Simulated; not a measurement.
CaMg:

```
Ca Mg
1.0
     3.63669    0.00000    0.00000
    -1.81835    3.14947    0.00000
     0.00000    0.00000   11.33560
Ca Mg
2 2
Cartesian
  0.0000 2.0996 4.0466
  1.8183 1.0498 7.2890
  1.8183 1.0498 1.2757
  0.0000 2.0996 10.0599
```

The cell comes from a database or a generator and needn't be the stable form of this composition.

* Program: an electronic-structure code
* Task: single point
* Functional: PBE
* Potentials or basis: built-in PAW
* Cutoff: 420 eV (not typed: the program's choice for these potentials)
* k mesh: 8 × 8 × 3
* Occupations: fermi-dirac, width 0.05 eV
* Spin: no spin polarisation

On this cell: pressure 0.2 GPa; largest force 0.099 eV/Å; band gap on the k mesh none (metal or under the smearing width).

The same run follows on a disturbed copy (atoms moved at random, drawn with an rms of 0.05 Å):

```
CELL_PARAMETERS angstrom
3.63669 0.00000 0.00000
-1.81835 3.14947 0.00000
0.00000 0.00000 11.33560
ATOMIC_POSITIONS crystal
Ca 0.32501 0.65647 0.35889
Ca 0.65773 0.32511 0.64415
Mg 0.66816 0.33354 0.11122
Mg 0.32157 0.66455 0.88881
```

Problem. What does the disturbed cell give?

Solution. The energy (extrapolated to zero smearing) moves by -0.1 meV/atom; pressure 0.2 GPa; largest force 0.078 eV/Å; band gap on the k mesh none (metal or under the smearing width).

Forces on the atoms (eV/Å):
```
Ca   0.005  0.013 -0.076
Ca  -0.007  0.006  0.031
Mg  -0.020 -0.014 -0.024
Mg   0.022 -0.005  0.069
```

Stress tensor (GPa, compression positive):
```
0.25 0.06 0.01
0.06 0.21 0.00
0.01 0.00 0.15
```

Timing: of two timed runs behind this (PBE single point; inputs of 4 atoms), the shorter took 2 s of wall time and the longer 11 s, on 2 threads of Arm Neoverse V1. Launch command: `dft run input.yaml --threads 2 --pin off --max-ram 5120MiB --backend cpu --events-out ev --progress --plain --runs-dir out`. The hosts were shared with other jobs. The program was a development build.
